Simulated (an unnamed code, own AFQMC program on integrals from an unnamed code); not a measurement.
# PtN₂ (triplet): AFQMC on the coupled-cluster ladder at angle Pt1–N2–N3 = 164.4°, def2-SVP

Aim: compute PtN₂ (triplet) with auxiliary-field quantum Monte Carlo on the same integrals as coupled cluster, and set the energies side by side.

Computed with the unnamed code, Gaussian basis, and an in-house AFQMC program on its integrals; all values are calculated. Level: def2-SVP, frozen cores.

The runs, in order: CCSD(T) on UHF; PBE (unrestricted); CCSDT(Q) on UHF; r2SCAN (unrestricted); PBE0 (unrestricted); B3LYP (unrestricted); wB97M-V (unrestricted); B2PLYP (unrestricted); Phaseless AFQMC, CISD trial on UHF; Phaseless AFQMC, single-determinant trial on UHF.

3 further runs of the same task are left out: 3 that didn't finish.

## Step 1: The geometry

The geometry derives from a PBE0/def2-TZVP stationary point (not a proven minimum). One angle is set to the value named; bond lengths are kept. No spin-orbit coupling is included. Elements past krypton take def2 core potentials.

3 atoms, charge 0, spin multiplicity 3.

Atoms are counted from 1 here; the program's logs count them from 0.

Bond lengths: Pt1–N2 2.093 Å, N2–N3 1.097 Å. Angles: Pt1–N2–N3 164.4°.

## Step 2: CCSD(T) on UHF

The input, in.yaml:

```yaml
crystal:
  periodic: [false, false, false]
  atoms:
    - {symbol: Pt, position_ang: [0.000000, 0.018031, 1.749986]}
    - {symbol: N, position_ang: [0.000000, -0.121125, -0.338093]}
    - {symbol: N, position_ang: [0.000000, 0.103094, -1.411893]}
basis:
  gaussian: {orbitals: def2-SVP}
magnetization: {spin_polarized: true, initial_magnetization: 2}
correlation: {method: ccsd_t, electrons: outside_noble_gas, hamiltonian_folder: ham}
```

Started as:

```console
dft run in.yaml --threads 1 --pin off --events-out ev --progress --plain --max-ram 16896MiB --backend cuda --devices 0, --max-vram 18GiB
```

The program printed, cut to the lines that bear on the results:

```text
Functional definition: HF
  name "HF"
  cite "Fock, Z. Phys. 61, 126 (1930) doi:10.1007/BF01340294"
  parent pbe
[...]
610 factors; integrals over basis functions are off by at most 1.1e-3 eV
[...]
mean field -6183.03272472 eV, -227.2222616235 hartree, gradient 3.0e-6 eV, S^2 2.019659; 24 other end points of the search recorded, 0 dependent functions left out
determinant -6183.03272472 eV, -227.2222616235 hartree, with singles and doubles -6197.27419053 eV, -227.7456258385 hartree
determinant -6182.79390244 eV, -227.2134850664 hartree, with singles and doubles -6197.15354282 eV, -227.7411921171 hartree
determinant -6182.54096689 eV, -227.2041898563 hartree, with singles and doubles -6196.84457572 eV, -227.7298377857 hartree
determinant -6182.53463867 eV, -227.2039572986 hartree, with singles and doubles -6196.83883139 eV, -227.7296266852 hartree
determinant -6180.73122052 eV, -227.1376829039 hartree, with singles and doubles -6194.94346251 eV, -227.6599731636 hartree
determinant -6180.73101430 eV, -227.1376753256 hartree, with singles and doubles -6194.94360961 eV, -227.6599785697 hartree
determinant -6180.59884386 eV, -227.1328181516 hartree, with singles and doubles -6194.65695958 eV, -227.6494443753 hartree
determinant -6180.20934573 eV, -227.1185043594 hartree, with singles and doubles -6194.08011680 eV, -227.6282457941 hartree
determinant -6180.06674582 eV, -227.1132639092 hartree, with singles and doubles -6193.95519202 eV, -227.6236548930 hartree
determinant -6183.03272472 eV, -227.2222616235 hartree, with singles and doubles -6197.27540210 eV, -227.7456703631 hartree
determinant -6182.79390244 eV, -227.2134850664 hartree, with singles and doubles -6197.15497710 eV, -227.7412448260 hartree
determinant -6182.54096689 eV, -227.2041898563 hartree, with singles and doubles -6196.84600521 eV, -227.7298903185 hartree
determinant -6182.53463867 eV, -227.2039572986 hartree, with singles and doubles -6196.84062545 eV, -227.7296926158 hartree
6 core orbitals not correlated: weight in the atoms' cores, before any rotation towards them, 0.999 or more for the frozen orbitals, at most 0.000 for the correlated occupied ones
reference -6183.03272472 eV, -227.2222616235 hartree; 11, 9 occupied and 43, 45 virtual orbitals, 610 factors
second order -14.38956767 eV of doubles, -0.00000000 eV of singles
cycle   1  -14.24267866 eV  change   -1.3e-6 eV  update   7.1e-6
perturbative correction -0.51563579 eV, -0.0189492657 hartree
Total energy: -6197.79103917 eV, -227.7646196759 hartree
```

Run time: 14 s. Hardware: 1 × NVIDIA H100 80GB HBM3 with 1 thread of AMD EPYC 7R13 (Zen 3), shared host; peak host memory 1.7 GiB.

From the report: ⟨S²⟩ of the determinant 2.020 (pure triplet: 2.00); correlation -14.7583 eV; T1 0.020; largest double amplitude 0.07.

This run also writes the integrals to the folder ham.

## Step 3: PBE (unrestricted)

in.yaml: that of step 2 with these lines changed.

```diff
@@ -9,2 +9,3 @@
 magnetization: {spin_polarized: true, initial_magnetization: 2}
-correlation: {method: ccsd_t, electrons: outside_noble_gas, hamiltonian_folder: ham}
+hamiltonian: {xc: {name: PBE}}
+output: {orbitals: {seedname: orbitals}}
```

Started as:

```console
dft run in.yaml --threads 1 --pin off --events-out ev --progress --plain --max-ram 5632MiB --backend cpu
```

The program printed, cut to the lines that bear on the results:

```text
Functional definition: PBE
  name "PBE"
  cite "Perdew, Burke & Ernzerhof, Phys. Rev. Lett. 77, 3865 (1996) doi:10.1103/PhysRevLett.77.3865"
  parent pbe
[...]
677 factors; their error is unknown
[...]
mean field -6221.40231805 eV, -228.6323181703 hartree, gradient 1.1e-5 eV, S^2 2.003430; 10 other end points of the search recorded, 0 dependent functions left out
reference -6221.40235339 eV, -228.6323194690 hartree; 17, 15 occupied and 43, 45 virtual orbitals, 677 factors
Total energy: -6221.40235339 eV, -228.6323194690 hartree
```

Wall time 15 s (1 thread of AMD EPYC 7R13 (Zen 3), shared host); peak memory 1.7 GiB.

From the report: ⟨S²⟩ of the determinant 2.003 (pure triplet: 2.00).

## Step 4: CCSDT(Q) on UHF

in.yaml: that of step 3 with these lines changed.

```diff
@@ -9,3 +9,2 @@
 magnetization: {spin_polarized: true, initial_magnetization: 2}
-hamiltonian: {xc: {name: PBE}}
-output: {orbitals: {seedname: orbitals}}
+correlation: {method: ccsdt_q, electrons: outside_noble_gas}
```

Started as:

```console
dft run in.yaml --threads 1 --pin off --events-out ev --progress --plain --max-ram 16896MiB --backend cuda --devices 0, --max-vram 18GiB
```

The program printed, cut to the lines that bear on the results:

```text
Functional definition: HF
  name "HF"
  cite "Fock, Z. Phys. 61, 126 (1930) doi:10.1007/BF01340294"
  parent pbe
[...]
1110 factors; integrals over basis functions are off by at most 1.5e-7 eV
[...]
mean field -6183.03283187 eV, -227.2222655611 hartree, gradient 3.0e-6 eV, S^2 2.019659; 24 other end points of the search recorded, 0 dependent functions left out
determinant -6183.03283187 eV, -227.2222655611 hartree, with singles and doubles -6197.27430826 eV, -227.7456301650 hartree
determinant -6182.79399668 eV, -227.2134885295 hartree, with singles and doubles -6197.15364797 eV, -227.7411959811 hartree
determinant -6182.54106752 eV, -227.2041935545 hartree, with singles and doubles -6196.84468921 eV, -227.7298419563 hartree
determinant -6182.53473961 eV, -227.2039610081 hartree, with singles and doubles -6196.83894461 eV, -227.7296308462 hartree
[...]
determinant -6182.79399668 eV, -227.2134885295 hartree, with singles and doubles -6197.15508224 eV, -227.7412486896 hartree
determinant -6182.54106752 eV, -227.2041935545 hartree, with singles and doubles -6196.84612004 eV, -227.7298945384 hartree
determinant -6182.53473961 eV, -227.2039610081 hartree, with singles and doubles -6196.84073895 eV, -227.7296967868 hartree
6 core orbitals not correlated: weight in the atoms' cores, before any rotation towards them, 0.999 or more for the frozen orbitals, at most 0.000 for the correlated occupied ones
reference -6183.03283187 eV, -227.2222655611 hartree; 11, 9 occupied and 43, 45 virtual orbitals, 1110 factors
second order -14.38958701 eV of doubles, -0.00000000 eV of singles
cycle   1  -13.64615670 eV  change    7.4e-1 eV  update   1.3e-1
[...]
cycle   9  -14.76077112 eV  change    5.2e-7 eV  update   1.4e-6
perturbative correction -0.06163925 eV, -0.0022652008 hartree
Total energy: -6197.85524224 eV, -227.7669790953 hartree
```

Run time: 31 s. Hardware: 1 × NVIDIA H100 80GB HBM3 with 1 thread of AMD EPYC 7R13 (Zen 3), shared host; peak host memory 1.7 GiB.

From the report: ⟨S²⟩ of the determinant 2.020 (pure triplet: 2.00); correlation -14.8224 eV; T1 0.020; largest double amplitude 0.08.

## Step 5: r2SCAN (unrestricted)

in.yaml: that of step 4 with these lines changed.

```diff
@@ -9,2 +9,2 @@
 magnetization: {spin_polarized: true, initial_magnetization: 2}
-correlation: {method: ccsdt_q, electrons: outside_noble_gas}
+hamiltonian: {xc: {name: r2SCAN}}
```

Started as:

```console
dft run in.yaml --threads 1 --pin off --events-out ev --progress --plain --max-ram 5632MiB --backend cpu
```

The program printed, cut to the lines that bear on the results:

```text
Functional definition: r2SCAN
  name "r2SCAN"
  cite "Furness, Kaplan, Ning, Perdew & Sun, J. Phys. Chem. Lett. 11, 8208 (2020) doi:10.1021/acs.jpclett.0c02405"
  cite "Furness, Kaplan, Ning, Perdew & Sun, J. Phys. Chem. Lett. 11, 9248 (2020) doi:10.1021/acs.jpclett.0c03077"
  parent r2scan
[...]
677 factors; their error is unknown
[...]
mean field -6223.07330976 eV, -228.6937259829 hartree, gradient 7.6e-6 eV, S^2 2.005554; 11 other end points of the search recorded, 0 dependent functions left out
reference -6223.07332355 eV, -228.6937264899 hartree; 17, 15 occupied and 43, 45 virtual orbitals, 677 factors
Total energy: -6223.07332355 eV, -228.6937264899 hartree
```

Run time: 31 s. Hardware: 1 thread of AMD EPYC 7R13 (Zen 3), shared host; peak memory 1.7 GiB.

From the report: ⟨S²⟩ of the determinant 2.006 (pure triplet: 2.00).

## Step 6: PBE0 (unrestricted)

in.yaml: that of step 5 with these lines changed.

```diff
@@ -9,2 +9,3 @@
 magnetization: {spin_polarized: true, initial_magnetization: 2}
-hamiltonian: {xc: {name: r2SCAN}}
+hamiltonian: {xc: {name: PBE0}}
+output: {orbitals: {seedname: orbitals}}
```

Launched as before.

The program printed, cut to the lines that bear on the results:

```text
Functional definition: PBE0
  name "PBE0"
  cite "Adamo & Barone, J. Chem. Phys. 110, 6158 (1999) doi:10.1063/1.478522"
  cite "Perdew, Burke & Ernzerhof, Phys. Rev. Lett. 77, 3865 (1996) doi:10.1103/PhysRevLett.77.3865"
  parent pbe
[...]
610 factors; integrals over basis functions are off by at most 1.1e-3 eV
[...]
mean field -6219.73550943 eV, -228.5710640833 hartree, gradient 1.8e-5 eV, S^2 2.003849; 5 other end points of the search recorded, 0 dependent functions left out
reference -6219.73553549 eV, -228.5710650410 hartree; 17, 15 occupied and 43, 45 virtual orbitals, 610 factors
Total energy: -6219.73553549 eV, -228.5710650410 hartree
```

Wall time 4.1 s (1 thread of AMD EPYC 7R13 (Zen 3), shared host); peak memory 1.7 GiB.

From the report: ⟨S²⟩ of the determinant 2.004 (pure triplet: 2.00).

## Step 7: B3LYP (unrestricted)

in.yaml: that of step 6 with these lines changed.

```diff
@@ -9,3 +9,2 @@
 magnetization: {spin_polarized: true, initial_magnetization: 2}
-hamiltonian: {xc: {name: PBE0}}
-output: {orbitals: {seedname: orbitals}}
+hamiltonian: {xc: {name: B3LYP}}
```

Same command.

The program printed, cut to the lines that bear on the results:

```text
Functional definition: B3LYP
  name "B3LYP"
  cite "Stephens, Devlin, Chabalowski & Frisch, J. Phys. Chem. 98, 11623 (1994) doi:10.1021/j100096a001"
  cite "Becke, Phys. Rev. A 38, 3098 (1988) doi:10.1103/PhysRevA.38.3098"
  cite "Lee, Yang & Parr, Phys. Rev. B 37, 785 (1988) doi:10.1103/PhysRevB.37.785"
  cite "Vosko, Wilk & Nusair, Can. J. Phys. 58, 1200 (1980) doi:10.1139/p80-159"
[...]
610 factors; integrals over basis functions are off by at most 1.1e-3 eV
[...]
mean field -6224.52839103 eV, -228.7471992336 hartree, gradient 1.0e-5 eV, S^2 2.002732; 5 other end points of the search recorded, 0 dependent functions left out
reference -6224.52857917 eV, -228.7472061475 hartree; 17, 15 occupied and 43, 45 virtual orbitals, 610 factors
Total energy: -6224.52857917 eV, -228.7472061475 hartree
```

Wall time 4 s (1 thread of AMD EPYC 7R13 (Zen 3), shared host); peak memory 1.7 GiB.

From the report: ⟨S²⟩ of the determinant 2.003 (pure triplet: 2.00).

## Step 8: wB97M-V (unrestricted)

in.yaml: that of step 7 with these lines changed.

```diff
@@ -9,2 +9,3 @@
 magnetization: {spin_polarized: true, initial_magnetization: 2}
-hamiltonian: {xc: {name: B3LYP}}
+hamiltonian: {xc: {name: wB97M-V}}
+output: {orbitals: {seedname: orbitals}}
```

Same command.

The program printed, cut to the lines that bear on the results:

```text
Functional definition: wB97M-V
  name "wB97M-V"
  cite "Mardirossian & Head-Gordon, J. Chem. Phys. 144, 214110 (2016) doi:10.1063/1.4952647"
  cite "Becke, J. Chem. Phys. 107, 8554 (1997) doi:10.1063/1.475007"
  cite "Vydrov & Van Voorhis, J. Chem. Phys. 133, 244103 (2010) doi:10.1063/1.3521275"
  # Of w^i u^j: cxij and so on, Table III.
[...]
  gx(w, u) = 1 - cx + cx01*u + cx10*w
  gss(w, u) = css00 + css04*u^4 + css10*w + css20*w^2 + css43*w^4*u^3
  gos(w, u) = cos00 + cos10*w + (cos20 + cos21*u)*w^2 + (cos60 + cos61*u)*w^6
[...]
      + integral(e_c_pw_mod_opposite_spin*gos(b97_w_opposite, b97_u_opposite)) + vv10(b, c)
610 factors; integrals over basis functions are off by at most 1.1e-3 eV
140 factors; integrals over basis functions are off by at most 2.5e-5 eV
[...]
mean field -6220.03171890 eV, -228.5819495807 hartree, gradient 1.4e-5 eV, S^2 2.003234; 6 other end points of the search recorded, 0 dependent functions left out
reference -6220.03175338 eV, -228.5819508478 hartree; 17, 15 occupied and 43, 45 virtual orbitals, 610 factors
Total energy: -6220.03175338 eV, -228.5819508478 hartree
```

Run time: 16 s. Hardware: 1 thread of AMD EPYC 7R13 (Zen 3), shared host; peak memory 1.7 GiB.

From the report: ⟨S²⟩ of the determinant 2.003 (pure triplet: 2.00).

## Step 9: B2PLYP (unrestricted)

in.yaml: that of step 8 with these lines changed.

```diff
@@ -9,3 +9,3 @@
 magnetization: {spin_polarized: true, initial_magnetization: 2}
-hamiltonian: {xc: {name: wB97M-V}}
-output: {orbitals: {seedname: orbitals}}
+hamiltonian: {xc: {name: B2PLYP}}
+correlation: {electrons: outside_noble_gas}
```

Launched as before.

The program printed, cut to the lines that bear on the results:

```text
Functional definition: B2PLYP
  name "B2PLYP"
  cite "Grimme, J. Chem. Phys. 124, 034108 (2006) doi:10.1063/1.2148954"
  cite "Becke, Phys. Rev. A 38, 3098 (1988) doi:10.1103/PhysRevA.38.3098"
  cite "Lee, Yang & Parr, Phys. Rev. B 37, 785 (1988) doi:10.1103/PhysRevB.37.785"
[...]
610 factors; integrals over basis functions are off by at most 1.1e-3 eV
[...]
mean field -6209.27262042 eV, -228.1865600043 hartree, gradient 5.4e-6 eV, S^2 2.004301; 6 other end points of the search recorded, 0 dependent functions left out
6 core orbitals not correlated: weight in the atoms' cores, before any rotation towards them, 1.000 or more for the frozen orbitals, at most 0.000 for the correlated occupied ones
reference -6209.27273799 eV, -228.1865643250 hartree; 11, 9 occupied and 43, 45 virtual orbitals, 610 factors
second order -18.03651144 eV of doubles, -0.00000000 eV of singles
Total energy: -6214.14259608 eV, -228.3655283089 hartree
```

It took 7.5 s on 1 thread of AMD EPYC 7R13 (Zen 3), shared host; peak memory 1.7 GiB.

From the report: ⟨S²⟩ of the determinant 2.004 (pure triplet: 2.00).

## Step 10: Phaseless AFQMC, CISD trial on UHF

It reads the integrals that the CCSD(T) run on this determinant wrote.

Started as:

```console
afqmc ham --method phaseless --trial cisd --walkers 4000 --populations 20 --least-time 60 --time-step 0.005 --steps-per-block 50 --equilibration-blocks 40 --max-blocks 4000 --target-error 0.00027 --factor-cut 1e-05 --start spin_pure --seed 1558 --release-times 0.24,0.6,1.2,1.8,2.6 --release-step 0.04 --release-every 4 --taylor-order 6
```

The program printed:

```text
orbitals 54  electrons 11 9  factors 444 of 610
reference energy -227.22226162 Eh
CCSD correlation -0.52340891 Eh in 21 cycles, weight of the determinant in the CISD state 0.8293
energy of the start -227.743419 Eh
 block  time / (1/Eh)  mean weight  energy / Eh
     1     0.250  1.0001  -227.732547
     2     0.500  0.9996  -227.744134
     3     0.750  1.0000  -227.752279
     4     1.000  1.0001  -227.757396
     5     1.250  1.0005  -227.761137
     6     1.500  0.9999  -227.761246
     7     1.750  1.0000  -227.762167
     8     2.000  0.9998  -227.761937
     9     2.250  0.9997  -227.763252
    10     2.500  1.0005  -227.763402
    13     3.250  1.0000  -227.765455
    17     4.250  1.0002  -227.766101
    21     5.250  0.9998  -227.765273
    25     6.250  0.9997  -227.769710
    29     7.250  1.0002  -227.765891
    33     8.250  1.0000  -227.766149
    37     9.250  0.9996  -227.762299
    41    10.250  1.0001  -227.765620
    45    11.250  1.0000  -227.766464
    49    12.250  0.9999  -227.767010
    53    13.250  1.0000  -227.765244
    57    14.250  0.9997  -227.764840
    61    15.250  0.9998  -227.766500
    65    16.250  0.9997  -227.766758
    69    17.250  1.0007  -227.767502
    73    18.250  0.9996  -227.769261
    77    19.250  0.9997  -227.766149
    81    20.250  1.0000  -227.766077
    85    21.250  1.0001  -227.763363
    89    22.250  0.9996  -227.767167
    93    23.250  1.0000  -227.767048
    97    24.250  1.0002  -227.764121
   101    25.250  0.9998  -227.768157
   105    26.250  1.0001  -227.767609
   109    27.250  1.0000  -227.766999
   113    28.250  0.9992  -227.765002
   117    29.250  1.0003  -227.767015
   121    30.250  0.9996  -227.765210
   125    31.250  1.0001  -227.765910
   129    32.250  0.9999  -227.768311
   133    33.250  0.9998  -227.766770
   137    34.250  1.0001  -227.767925
   141    35.250  1.0002  -227.766363
   145    36.250  0.9999  -227.769029
   149    37.250  1.0005  -227.763778
   153    38.250  1.0000  -227.767563
   157    39.250  1.0000  -227.768496
   161    40.250  0.9996  -227.764829
   165    41.250  0.9997  -227.761714
   169    42.250  1.0004  -227.765021
   173    43.250  1.0001  -227.765217
error from the spread of 20 populations
released: time / (1/Eh)  energy / Eh  error  mean overlap
  0.24  -227.766493  0.000291  0.9982
  0.60  -227.766869  0.000220  0.9972
  1.20  -227.763533  0.003100  0.9958
  1.80  -227.765975  0.000536  0.9966
  2.60  -227.767883  0.000677  0.9837
energy -227.766035 +/- 0.000271 Eh
```

Energy -6197.8296 ± 0.0074 eV. Caveats: constraint bias not in the error.

## Step 11: Phaseless AFQMC, single-determinant trial on UHF

It reads the integrals that the CCSD(T) run on this determinant wrote.

Started as:

```console
afqmc ham --method phaseless --trial hf --walkers 4000 --populations 20 --least-time 40 --time-step 0.005 --steps-per-block 20 --equilibration-blocks 160 --max-blocks 4000 --target-error 0.00135 --factor-cut 1e-05 --start spin_pure --seed 8483 --taylor-order 6
```

The program printed:

```text
orbitals 54  electrons 11 9  factors 444 of 610
reference energy -227.22226162 Eh
CCSD correlation -0.52340891 Eh in 21 cycles, weight of the determinant in the CISD state 0.8293
energy of the start -227.222988 Eh
 block  time / (1/Eh)  mean weight  energy / Eh
     1     0.100  1.0029  -227.373774
     2     0.200  1.0042  -227.480897
     3     0.300  1.0047  -227.552940
     4     0.400  1.0044  -227.602236
     5     0.500  1.0033  -227.639191
     6     0.600  1.0025  -227.669691
     7     0.700  1.0025  -227.692896
     8     0.800  1.0016  -227.701567
     9     0.900  1.0014  -227.716380
    10     1.000  1.0008  -227.721783
    11     1.100  1.0010  -227.728900
    16     1.600  1.0004  -227.744795
    21     2.100  1.0004  -227.758441
    26     2.600  0.9997  -227.772695
    31     3.100  1.0006  -227.771075
    36     3.600  0.9998  -227.760951
    41     4.100  0.9994  -227.770852
    46     4.600  1.0005  -227.776157
    51     5.100  1.0003  -227.775499
    56     5.600  1.0000  -227.761794
    61     6.100  0.9999  -227.774906
    66     6.600  0.9998  -227.759027
    71     7.100  1.0000  -227.767125
    76     7.600  0.9998  -227.758267
    81     8.100  1.0003  -227.754502
    86     8.600  1.0000  -227.759255
    91     9.100  0.9999  -227.769081
    96     9.600  1.0004  -227.766223
   101    10.100  1.0002  -227.755544
   106    10.600  0.9998  -227.761995
   111    11.100  1.0002  -227.762230
   116    11.600  0.9997  -227.767148
   121    12.100  1.0001  -227.765553
   126    12.600  1.0003  -227.774616
   131    13.100  0.9999  -227.777717
   136    13.600  0.9995  -227.769354
   141    14.100  0.9997  -227.761978
   146    14.600  0.9997  -227.774862
   151    15.100  0.9997  -227.768339
   156    15.600  1.0007  -227.766297
   161    16.100  0.9999  -227.755242
   166    16.600  1.0005  -227.775428
   171    17.100  0.9997  -227.758965
   176    17.600  1.0002  -227.755102
   181    18.100  1.0002  -227.757222
   186    18.600  0.9998  -227.769174
   191    19.100  0.9998  -227.763972
   196    19.600  0.9999  -227.766600
   201    20.100  1.0001  -227.766308
   206    20.600  1.0012  -227.768109
   211    21.100  1.0005  -227.761582
   216    21.600  0.9995  -227.766337
   221    22.100  1.0002  -227.782648
error from the spread of 20 populations
energy -227.765015 +/- 0.001953 Eh
```

Hardware: 1 × NVIDIA H100 80GB HBM3 with 2 threads of AMD EPYC 7R13 (Zen 3), shared host.

Energy -6197.8018 ± 0.0531 eV. Caveats: constraint bias not in the error.

## Step 12: All levels side by side

On the UHF determinant, counted from CCSDT(Q) (a yardstick, not exact):

| level | energy (eV) | from CCSDT(Q) (meV) | statistical error (meV) |
| --- | --- | --- | --- |
| HF | -6183.0327 | +14822.5 |  |
| MP2 | -6197.4223 | +432.9 |  |
| CCSD | -6197.2754 | +579.8 |  |
| CCSD(T) | -6197.7910 | +64.2 |  |
| CCSDT(Q) | -6197.8552 | 0.0 |  |
| Phaseless AFQMC, CISD trial, step 0.005, 4000 walkers | -6197.8296 | +25.7 | 7.4 |
| Phaseless AFQMC, single-determinant trial, step 0.005, 4000 walkers | -6197.8018 | +53.4 | 53.1 |

The functionals' totals stand on their own zeros and serve differences with other points: PBE -6221.402 eV; r2SCAN -6223.073 eV; PBE0 -6219.736 eV; B3LYP -6224.529 eV; wB97M-V -6220.032 eV; B2PLYP -6214.143 eV.

## Step 13: Results

| quantity | value |
| --- | --- |
| CCSD(T) on UHF from CCSDT(Q) | +64.2 meV |
| Phaseless AFQMC, CISD trial on UHF from CCSDT(Q) | +25.7 ± 7.4 meV |
| Phaseless AFQMC, single-determinant trial on UHF from CCSDT(Q) | +53.4 ± 53.1 meV |

In words: On UHF the phaseless walk with the CISD trial lies +25.7 meV from CCSDT(Q), 3 times its error bar. Error bars are statistical and leave out the constraint, the time step and what remains of the start. Pt carries a core potential, and spin-orbit coupling is left out.
